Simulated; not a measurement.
Write the native input for the program that does the following.

```
Task                    : single point
Functional              : HSE06 form with a typed share of exact exchange
Potentials or basis     : built-in PAW
Cutoff                  : 420 eV (not typed: the program's choice for these potentials)
k mesh                  : 4 × 4 × 4
Occupations             : fermi-dirac, width 0.05 eV
Spin                    : no spin polarisation
Screening (1/Å)         : 0.2
Share of exact exchange : 0.15
```

Crystal: Si2Ru.

```
Ru Si
1.0
     0.00000    2.84129    2.84129
     2.84129    0.00000    2.84129
     2.84129    2.84129    0.00000
Ru Si
1 2
Direct
  0.00000 0.00000 0.00000
  0.75000 0.75000 0.75000
  0.25000 0.25000 0.25000
```

The cell comes from a database or a generator and needn't be the stable form of this composition.

One way to write it, as run:

input

```
crystal:
  lattice:
    - [0.0, 2.841294, 2.841294]
    - [2.841294, 0.0, 2.841294]
    - [2.841294, 2.841294, 0.0]
  atoms:
    - { symbol: Ru, position: [0.0, 0.0, 0.0] }
    - { symbol: Si, position: [0.75, 0.75, 0.75] }
    - { symbol: Si, position: [0.25, 0.25, 0.25] }
hamiltonian:
  xc: { exchange: pbe, correlation: pbe, exx: { coeff: 0.15, omega: 0.2 } }
  pseudopotentials: { kind: paw }
kpoints:
  mp_grid: { grid: [4, 4, 4] }
scf:
  occupations: { method: fermi_dirac, width: 0.05 }
output:
  forces: true
  stress: true
  eigenvalues: true
  write_density: true
  write_potential: true
  elf: true
  volumetric_format: npy
```

Results of the run:

```yaml
Pressure: -4.0 GPa
Band_gap_on_the_k_mesh: none (metal or under the smearing width)
```

Caveat: the k mesh is coarse (spacing up to 0.48 Å⁻¹), so the values aren't converged, least of all with exact exchange; the PAW data sets come from PBE, with cores solved anew for the run's functional, which leaves a small shift of forces and pressure; the thresholds are loose for stress.

A run of the calculation behind this (3 atoms in its input) needed 7.4 s of wall time on 2 threads of Intel Xeon 6975P-C (Granite Rapids), with a peak memory of 0.72 GiB. Command: `dft run input.yaml --threads 2 --pin off --max-ram 5632MiB --backend cpu --events-out ev --progress --plain --runs-dir out`. The host was shared, so the time is rough. The program was a development build.
